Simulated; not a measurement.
**As₂ (triplet): correlated methods under varied settings**

Aim: run As₂ (triplet) at one geometry under a spread of methods and options, and see what each costs and gives.

The runs use an electronic-structure code, Gaussian basis; the settings change from run to run.

12 further runs of the same task are left out: 5 that didn't finish, 7 set aside as unsound or not needed. Runs told in other sessions of the task aren't counted.

## 1. The system

The geometry is a PBE0/def2-TZVP stationary point (not a proven minimum) of the parent state, kept for this charge and spin. No spin-orbit coupling is included. The filled d shell of As may be among the frozen orbitals whatever the setting's name suggests.

2 atoms, charge 0, spin multiplicity 3.

Atoms are counted from 1 here; the program's logs count them from 0.

Bond lengths: As1–As2 2.089 Å.

## 2. CISDTQ/STO-3G

in.yaml reads:

```yaml
crystal:
  periodic: [false, false, false]
  atoms:
    - {symbol: As, position_ang: [0.000000, 0.000000, 0.000000]}
    - {symbol: As, position_ang: [0.000000, 0.000000, 2.089000]}
basis:
  gaussian: {orbitals: STO-3G}
magnetization: {spin_polarized: false, initial_magnetization: 2}
correlation: {active_space: {ras: {orbitals: [4, 2, 2], electrons: 10, max_holes: 4, max_particles: 4}, fixed_orbitals: true}}
output: {forces: true}
```

Launch:

```
$ dft run in.yaml --threads 1 --pin off --events-out ev --progress --plain --max-ram 2393MiB
```

Output:

```text
Functional definition: HF
  name "HF"
  cite "Fock, Z. Phys. 61, 126 (1930) doi:10.1007/BF01340294"
  parent pbe
  exchange = exact_x
  correlation = 0
350 factors; integrals over basis functions are off by at most 1.0e-5 eV
mean field evaluation 1: about -120232.6329 eV, gradient 3.4e0 eV
mean field evaluation 2: about -120232.6431 eV, gradient 3.4e0 eV
mean field evaluation 4: about -120232.6848 eV, gradient 6.4e-2 eV
mean field evaluation 8: about -120232.6848 eV, gradient 1.2e-4 eV
mean field evaluation 16: about -120232.6900 eV, gradient 1.7e-1 eV
mean field evaluation 32: about -120233.2771 eV, gradient 1.2e0 eV
mean field evaluation 64: about -120233.5106 eV, gradient 3.7e-3 eV
mean field evaluation 96: about -120232.6862 eV, gradient 1.8e-3 eV
mean field -120233.51064438 eV, -4418.5000189804 hartree, gradient 2.5e-6 eV, S^2 2.000000; 14 other end points of the search recorded, 0 dependent functions left out
reference -120233.51064438 eV, -4418.5000189804 hartree; 34, 32 occupied and 2, 4 virtual orbitals, 350 factors
state -120235.88232498 eV, -4418.5871766347 hartree
the calculation of the forces begins
Total energy: -120235.88232498 eV, -4418.5871766347 hartree
Atom 0 at     0.000000     0.000000     0.000000 Å, force    -0.000000    -0.000000    -5.451537 eV/Å
Atom 1 at     0.000000     0.000000     2.089000 Å, force     0.000000     0.000000     5.451537 eV/Å
Dipole moment:    -0.000000     0.000000    -0.000000 e Å
```

Run time: 4 s. Hardware: 1 thread of Intel Xeon Platinum 8488C, shared host.

From the report: 368 determinants.

## 3. HF (UHF)/aug-cc-pVDZ

in.yaml reads:

```yaml
crystal:
  periodic: [false, false, false]
  atoms:
    - {symbol: As, position_ang: [0.000000, 0.000000, 0.000000]}
    - {symbol: As, position_ang: [0.000000, 0.000000, 2.089000]}
basis:
  gaussian: {orbitals: aug-cc-pVDZ}
magnetization: {spin_polarized: true, initial_magnetization: 2}
hamiltonian: {xc: hf}
output: {orbitals: {seedname: orbitals}}
```

Same command.

Output:

```text
Functional definition: HF
  name "HF"
  cite "Fock, Z. Phys. 61, 126 (1930) doi:10.1007/BF01340294"
  parent pbe
  exchange = exact_x
  correlation = 0
852 factors; integrals over basis functions are off by at most 6.8e-4 eV
mean field evaluation 1: about -121586.9551 eV, gradient 5.5e0 eV
mean field evaluation 2: about -121586.9553 eV, gradient 5.5e0 eV
mean field evaluation 4: about -121587.4094 eV, gradient 5.4e-1 eV
mean field evaluation 8: about -121587.4171 eV, gradient 1.8e-5 eV
mean field evaluation 16: about -121588.0267 eV, gradient 1.8e0 eV
mean field evaluation 32: about -121588.5816 eV, gradient 3.1e0 eV
mean field evaluation 64: about -121588.6711 eV, gradient 7.9e-1 eV
mean field evaluation 96: about -121588.7045 eV, gradient 7.4e-1 eV
mean field evaluation 128: about -121588.1304 eV, gradient 4.4e0 eV
mean field evaluation 160: about -121588.7213 eV, gradient 1.4e-5 eV
mean field -121588.77992097 eV, -4468.3052462605 hartree, gradient 1.8e-5 eV, S^2 2.321329; 8 other end points of the search recorded, 0 dependent functions left out
reference -121588.77992097 eV, -4468.3052462605 hartree; 34, 32 occupied and 38, 40 virtual orbitals, 852 factors
Total energy: -121588.77992097 eV, -4468.3052462605 hartree
```

It took 15 s on 1 thread of Intel Xeon Platinum 8488C, shared host.

From the report: ⟨S²⟩ of the determinant 2.321 (pure triplet: 2.00).

## 4. HF (UHF)/def2-SVP

in.yaml reads:

```yaml
crystal:
  periodic: [false, false, false]
  atoms:
    - {symbol: As, position_ang: [0.000000, 0.000000, 0.000000]}
    - {symbol: As, position_ang: [0.000000, 0.000000, 2.089000]}
basis:
  gaussian: {orbitals: def2-SVP}
magnetization: {spin_polarized: true, initial_magnetization: 2}
hamiltonian: {xc: hf}
accuracy: high
scf: {lower_state_search: off}
output: {forces: true, orbitals: {seedname: orbitals}}
```

Same command.

Output:

```text
Functional definition: HF
  name "HF"
  cite "Fock, Z. Phys. 61, 126 (1930) doi:10.1007/BF01340294"
  parent pbe
  exchange = exact_x
  correlation = 0
these checks for a lower state are left out or cut short: stability, starts, cluster_reference, orbital_swaps, neighbouring_geometries, increment
1054 factors; integrals over basis functions are off by at most 4.3e-9 eV
mean field evaluation 1: about -121573.2570 eV, gradient 5.6e0 eV
mean field evaluation 2: about -121573.2785 eV, gradient 5.6e0 eV
mean field evaluation 4: about -121573.6852 eV, gradient 9.6e-1 eV
mean field evaluation 8: about -121573.6932 eV, gradient 1.4e-3 eV
mean field evaluation 16: about -121573.6932 eV, gradient 4.9e-5 eV
mean field evaluation 32: about -121575.1040 eV, gradient 2.5e-2 eV
mean field -121575.10402038 eV, -4467.8026661838 hartree, gradient 1.3e-8 eV, S^2 2.325942; 0 other end points of the search recorded, 0 dependent functions left out
the calculation of the forces begins
reference -121575.10402038 eV, -4467.8026661838 hartree; 34, 32 occupied and 30, 32 virtual orbitals, 1054 factors
Total energy: -121575.10402038 eV, -4467.8026661838 hartree
Atom 0 at     0.000000     0.000000     0.000000 Å, force     0.000000    -0.000000    -5.536200 eV/Å
Atom 1 at     0.000000     0.000000     2.089000 Å, force    -0.000000     0.000000     5.536200 eV/Å
Dipole moment:     0.000000    -0.000000    -0.000310 e Å
Checks for a lower state left out: stability, starts, cluster_reference, orbital_swaps, neighbouring_geometries, increment
```

Wall time 3.1 s (1 thread of Intel Xeon Platinum 8488C, shared host).

From the report: ⟨S²⟩ of the determinant 2.326 (pure triplet: 2.00).

## 5. FCI/STO-3G

in.yaml reads:

```yaml
crystal:
  periodic: [false, false, false]
  atoms:
    - {symbol: As, position_ang: [0.000000, 0.000000, 0.000000]}
    - {symbol: As, position_ang: [0.000000, 0.000000, 2.089000]}
basis:
  gaussian: {orbitals: STO-3G}
magnetization: {spin_polarized: false, initial_magnetization: 2}
correlation: {method: fci, electrons: valence}
```

Same command.

Output:

```text
Functional definition: HF
  name "HF"
  cite "Fock, Z. Phys. 61, 126 (1930) doi:10.1007/BF01340294"
  parent pbe
  exchange = exact_x
  correlation = 0
429 factors; integrals over basis functions are off by at most 3.3e-8 eV
mean field evaluation 1: about -120232.6326 eV, gradient 3.4e0 eV
mean field evaluation 2: about -120232.6432 eV, gradient 3.4e0 eV
mean field evaluation 4: about -120232.6849 eV, gradient 6.4e-2 eV
mean field evaluation 8: about -120232.6849 eV, gradient 2.5e-6 eV
mean field evaluation 16: about -120233.5128 eV, gradient 1.4e-5 eV
mean field evaluation 32: about -120232.6849 eV, gradient 2.5e-6 eV
mean field evaluation 64: about -120232.0971 eV, gradient 1.0e0 eV
mean field evaluation 96: about -120231.9362 eV, gradient 3.4e-2 eV
mean field -120233.51074140 eV, -4418.5000225459 hartree, gradient 2.3e-6 eV, S^2 2.000000; 13 other end points of the search recorded, 0 dependent functions left out
mean field evaluation 128: about -120233.7430 eV, gradient 6.4e-1 eV
mean field evaluation 160: about -120233.7978 eV, gradient 1.1e-2 eV
mean field evaluation 192: about -120233.6726 eV, gradient 7.3e-1 eV
determinant -120233.51074140 eV, -4418.5000225459 hartree, with singles and doubles -120235.73601534 eV, -4418.5817998547 hartree
determinant -120232.68487982 eV, -4418.4696726926 hartree, with singles and doubles -120234.43889472 eV, -4418.5341315513 hartree
determinant -120231.93565877 eV, -4418.4421393266 hartree, with singles and doubles -120234.41462937 eV, -4418.5332398160 hartree
18 core orbitals not correlated: weight in the atoms' cores, before any rotation towards them, 1.000 or more for the frozen orbitals, at most 0.000 for the correlated occupied ones
reference -120233.51074140 eV, -4418.5000225459 hartree; 16, 14 occupied and 2, 4 virtual orbitals, 429 factors
state -120235.91403003 eV, -4418.5883417739 hartree
Total energy: -120235.91403003 eV, -4418.5883417739 hartree
```

Wall time 9 s (1 thread of Intel Xeon Platinum 8488C, shared host).

From the report: 83,328 determinants, symmetry B1u.

## 6. MRCISD+Q(8,6)/cc-pVDZ

in.yaml reads:

```yaml
crystal:
  periodic: [false, false, false]
  atoms:
    - {symbol: As, position_ang: [0.000000, 0.000000, 0.000000]}
    - {symbol: As, position_ang: [0.000000, 0.000000, 2.089000]}
basis:
  gaussian: {orbitals: cc-pVDZ}
magnetization: {spin_polarized: false, initial_magnetization: 2}
correlation: {method: fic_mrcisd_q, electrons: outside_noble_gas, active_space: {window: {electrons: 8, orbitals: 6}, states: [{multiplicity: 3, weights: [0.5, 1]}]}}
scf: {lower_state_search: light}
```

Launched as before.

Output:

```text
Functional definition: HF
  name "HF"
  cite "Fock, Z. Phys. 61, 126 (1930) doi:10.1007/BF01340294"
  parent pbe
  exchange = exact_x
  correlation = 0
1058 factors; integrals over basis functions are off by at most 1.5e-7 eV
mean field evaluation 1: about -121586.6790 eV, gradient 4.8e0 eV
mean field evaluation 2: about -121586.8003 eV, gradient 5.0e0 eV
mean field evaluation 4: about -121587.0033 eV, gradient 4.3e-1 eV
mean field evaluation 8: about -121587.0050 eV, gradient 8.1e-3 eV
mean field evaluation 16: about -121588.1291 eV, gradient 4.2e0 eV
mean field evaluation 32: about -121587.0050 eV, gradient 1.5e-2 eV
mean field evaluation 64: about -121587.6875 eV, gradient 1.4e-6 eV
mean field evaluation 96: about -121587.6875 eV, gradient 1.4e-6 eV
mean field evaluation 128: about -121587.7836 eV, gradient 2.2e0 eV
mean field evaluation 160: about -121587.6872 eV, gradient 2.1e-1 eV
mean field evaluation 192: about -121587.0050 eV, gradient 6.2e-5 eV
mean field -121588.37871372 eV, -4468.2905021659 hartree, gradient 3.8e-7 eV, S^2 2.000000; 15 other end points of the search recorded, 0 dependent functions left out
reference -121588.37871372 eV, -4468.2905021659 hartree; 34, 32 occupied and 20, 22 virtual orbitals, 1058 factors
state -121589.43303876 eV, -4468.3292478967 hartree
state -121588.53040094 eV, -4468.2960765684 hartree
contracted CI cycle   1: correlation 0.00000000 eV, 0.0000000000 hartree, residual 1.42e1 eV
contracted CI cycle   2: correlation -4.09949898 eV, -0.1506538089 hartree, residual 2.59e0 eV
contracted CI cycle   3: correlation -4.25541074 eV, -0.1563834601 hartree, residual 5.84e-1 eV
contracted CI cycle   4: correlation -4.26422952 eV, -0.1567075444 hartree, residual 1.79e-1 eV
contracted CI cycle   5: correlation -4.26512392 eV, -0.1567404131 hartree, residual 5.69e-2 eV
contracted CI cycle   6: correlation -4.26520763 eV, -0.1567434895 hartree, residual 1.65e-2 eV
contracted CI cycle   7: correlation -4.26521418 eV, -0.1567437299 hartree, residual 4.00e-3 eV
contracted CI cycle   8: correlation -4.26521455 eV, -0.1567437437 hartree, residual 9.89e-4 eV
state -121589.43303876 eV, -4468.3292478967 hartree; corrected -121594.11755781 eV, -4468.5014007963 hartree
contracted CI cycle   1: correlation 0.00000000 eV, 0.0000000000 hartree, residual 1.43e1 eV
contracted CI cycle   2: correlation -4.16632686 eV, -0.1531096880 hartree, residual 2.68e0 eV
contracted CI cycle   3: correlation -4.33121612 eV, -0.1591692565 hartree, residual 5.71e-1 eV
contracted CI cycle   4: correlation -4.33935517 eV, -0.1594683613 hartree, residual 1.68e-1 eV
contracted CI cycle   5: correlation -4.34009634 eV, -0.1594955987 hartree, residual 5.28e-2 eV
contracted CI cycle   6: correlation -4.34016743 eV, -0.1594982112 hartree, residual 1.54e-2 eV
contracted CI cycle   7: correlation -4.34017320 eV, -0.1594984232 hartree, residual 3.85e-3 eV
contracted CI cycle   8: correlation -4.34017354 eV, -0.1594984359 hartree, residual 9.33e-4 eV
contracted CI cycle   1: correlation 0.00000000 eV, 0.0000000000 hartree, residual 1.43e1 eV
contracted CI cycle   2: correlation -4.16632686 eV, -0.1531096880 hartree, residual 2.68e0 eV
contracted CI cycle   3: correlation -4.33121612 eV, -0.1591692565 hartree, residual 5.71e-1 eV
contracted CI cycle   4: correlation -4.33935517 eV, -0.1594683613 hartree, residual 1.68e-1 eV
contracted CI cycle   5: correlation -4.34009634 eV, -0.1594955987 hartree, residual 5.28e-2 eV
contracted CI cycle   6: correlation -4.34016743 eV, -0.1594982112 hartree, residual 1.54e-2 eV
contracted CI cycle   7: correlation -4.34017320 eV, -0.1594984232 hartree, residual 3.85e-3 eV
contracted CI cycle   8: correlation -4.34017354 eV, -0.1594984359 hartree, residual 9.33e-4 eV
state -121588.53040094 eV, -4468.2960765684 hartree; corrected -121593.30345997 eV, -4468.4714832526 hartree
Total energy: -121593.57482591 eV, -4468.4814557672 hartree
```

Run time: 15 s. Hardware: 1 thread of Intel Xeon Platinum 8488C, shared host.

From the report: 24 determinants; active occupations (of the averaged states) 2.00, 2.00, 1.45, 1.45, 0.56, 0.56.

## 7. BCCD(T)/def2-SVPD

in.yaml reads:

```yaml
crystal:
  periodic: [false, false, false]
  atoms:
    - {symbol: As, position_ang: [0.000000, 0.000000, 0.000000]}
    - {symbol: As, position_ang: [0.000000, 0.000000, 2.089000]}
basis:
  gaussian: {orbitals: def2-SVPD}
magnetization: {spin_polarized: true, initial_magnetization: 2}
hamiltonian: {xc: {name: PBE0}}
correlation: {method: bccd_t, electrons: outside_noble_gas}
```

Same command.

Output:

```text
Functional definition: PBE0
  name "PBE0"
  cite "Adamo & Barone, J. Chem. Phys. 110, 6158 (1999) doi:10.1063/1.478522"
  cite "Perdew, Burke & Ernzerhof, Phys. Rev. Lett. 77, 3865 (1996) doi:10.1103/PhysRevLett.77.3865"
  parent pbe
  parameter a = 0.25
  parameter kappa = 0.804
  parameter beta = 0.06672455060314922
  exchange = (1 - a)*pbe_x(kappa = kappa, mu = beta*pi^2/3) + a*exact_x
  correlation = pbe_c(beta = beta)
718 factors; integrals over basis functions are off by at most 7.6e-4 eV
mean field evaluation 1: about -121650.0491 eV, gradient 5.9e0 eV
mean field evaluation 2: about -121650.0513 eV, gradient 5.9e0 eV
mean field evaluation 4: about -121650.1746 eV, gradient 5.9e-1 eV
mean field evaluation 8: about -121650.1756 eV, gradient 5.1e-3 eV
mean field evaluation 16: about -121650.4288 eV, gradient 9.7e-1 eV
mean field evaluation 32: about -121650.1756 eV, gradient 2.7e-6 eV
mean field evaluation 64: about -121650.2429 eV, gradient 3.5e0 eV
mean field evaluation 96: about -121650.7811 eV, gradient 3.2e-1 eV
mean field -121650.78224931 eV, -4470.5837898004 hartree, gradient 1.1e-7 eV, S^2 2.006959; 10 other end points of the search recorded, 0 dependent functions left out
28 core orbitals not correlated: weight in the atoms' cores, before any rotation towards them, 0.999 or more for the frozen orbitals, at most 0.000 for the correlated occupied ones
reference -121574.66007499 eV, -4467.7863514916 hartree; 6, 4 occupied and 42, 44 virtual orbitals, 718 factors
second order -4.68155375 eV of doubles, -0.15285333 eV of singles
cycle   1  -5.18648862 eV  change   -3.6e-1 eV  update   6.7e-2
cycle   2  -5.37688181 eV  change   -1.9e-1 eV  update   2.9e-2
cycle   3  -5.42121010 eV  change   -4.4e-2 eV  update   1.7e-2
cycle   4  -5.43221301 eV  change   -1.1e-2 eV  update   1.2e-2
cycle   5  -5.44276637 eV  change   -1.1e-2 eV  update   8.1e-3
cycle   6  -5.44816884 eV  change   -5.4e-3 eV  update   3.5e-3
cycle   7  -5.44955701 eV  change   -1.4e-3 eV  update   9.9e-4
cycle   8  -5.44965112 eV  change   -9.4e-5 eV  update   2.9e-4
cycle   9  -5.44959806 eV  change    5.3e-5 eV  update   1.2e-4
cycle  10  -5.44962009 eV  change   -2.2e-5 eV  update   5.2e-5
cycle  11  -5.44961824 eV  change    1.8e-6 eV  update   1.9e-5
cycle  12  -5.44961808 eV  change    1.7e-7 eV  update   5.5e-6
perturbative correction -0.29797121 eV, -0.0109502401 hartree
Total energy: -121580.40766428 eV, -4467.9975715021 hartree
```

Wall time 16 s (1 thread of Intel Xeon Platinum 8488C, shared host).

From the report: ⟨S²⟩ of the determinant 2.007 (pure triplet: 2.00); correlation -5.7476 eV; largest double amplitude 0.16.

## 8. BCCD on ROHF/def2-mTZVP

in.yaml reads:

```yaml
crystal:
  periodic: [false, false, false]
  atoms:
    - {symbol: As, position_ang: [0.000000, 0.000000, 0.000000]}
    - {symbol: As, position_ang: [0.000000, 0.000000, 2.089000]}
basis:
  gaussian: {orbitals: def2-mTZVP}
magnetization: {spin_polarized: false, initial_magnetization: 2}
correlation: {method: bccd, electrons: outside_noble_gas}
```

Launched as before.

Output:

```text
Functional definition: HF
  name "HF"
  cite "Fock, Z. Phys. 61, 126 (1930) doi:10.1007/BF01340294"
  parent pbe
  exchange = exact_x
  correlation = 0
746 factors; integrals over basis functions are off by at most 6.6e-4 eV
mean field evaluation 1: about -121588.2243 eV, gradient 5.4e0 eV
mean field evaluation 2: about -121588.2246 eV, gradient 5.4e0 eV
mean field evaluation 4: about -121588.4275 eV, gradient 9.2e-1 eV
mean field evaluation 8: about -121588.4296 eV, gradient 8.2e-7 eV
mean field evaluation 16: about -121589.7785 eV, gradient 1.5e-1 eV
mean field evaluation 32: about -121588.4296 eV, gradient 4.2e-3 eV
mean field evaluation 64: about -121589.7739 eV, gradient 3.9e-1 eV
mean field evaluation 96: about -121589.7778 eV, gradient 9.4e-1 eV
mean field evaluation 128: about -121588.4300 eV, gradient 3.2e-2 eV
mean field evaluation 160: about -121589.0956 eV, gradient 5.1e-3 eV
mean field evaluation 192: about -121589.7791 eV, gradient 8.9e-2 eV
mean field evaluation 224: about -121588.4296 eV, gradient 6.0e-3 eV
mean field evaluation 256: about -121589.0956 eV, gradient 4.8e-3 eV
mean field -121589.77911978 eV, -4468.3419661396 hartree, gradient 1.7e-6 eV, S^2 2.000000; 14 other end points of the search recorded, 0 dependent functions left out
mean field evaluation 288: about -121588.7720 eV, gradient 6.1e-1 eV
mean field evaluation 320: about -121589.9264 eV, gradient 1.8e0 eV
mean field evaluation 352: about -121590.0408 eV, gradient 9.1e-5 eV
determinant -121589.77911978 eV, -4468.3419661396 hartree, with singles and doubles -121595.21709058 eV, -4468.5418078803 hartree
determinant -121589.09557524 eV, -4468.3168463411 hartree, with singles and doubles -121594.51963774 eV, -4468.5161769612 hartree
determinant -121588.42955912 eV, -4468.2923707002 hartree, with singles and doubles -121594.36462922 eV, -4468.5104805032 hartree
28 core orbitals not correlated: weight in the atoms' cores, before any rotation towards them, 1.000 or more for the frozen orbitals, at most 0.000 for the correlated occupied ones
reference -121589.77911978 eV, -4468.3419661396 hartree; 6, 4 occupied and 38, 40 virtual orbitals, 746 factors
second order -4.57584548 eV of doubles, -0.11942198 eV of singles
cycle   1  -5.41040597 eV  change   -2.2e-1 eV  update   1.2e-2
cycle   2  -5.41736185 eV  change   -7.0e-3 eV  update   2.4e-3
cycle   3  -5.41596012 eV  change    1.4e-3 eV  update   8.5e-4
cycle   4  -5.41547618 eV  change    4.8e-4 eV  update   3.8e-4
cycle   5  -5.41509981 eV  change    3.8e-4 eV  update   2.0e-4
cycle   6  -5.41491536 eV  change    1.8e-4 eV  update   1.3e-4
cycle   7  -5.41484085 eV  change    7.5e-5 eV  update   8.1e-5
cycle   8  -5.41478055 eV  change    6.0e-5 eV  update   4.0e-5
cycle   9  -5.41475778 eV  change    2.3e-5 eV  update   1.6e-5
cycle  10  -5.41474990 eV  change    7.9e-6 eV  update   5.4e-6
WARN: the results are in doubt because among natural orbitals full CI differs from the method by -0.131 eV
Total energy: -121595.19386968 eV, -4468.5409545281 hartree
In doubt: among natural orbitals full CI differs from the method by -0.131 eV
```

It took 29 s on 1 thread of Intel Xeon Platinum 8488C, shared host.

From the report: correlation -5.4147 eV; largest double amplitude 0.17. The program marks this result as in doubt; its last lines say why.

(Part 1 of 2 ends here.)
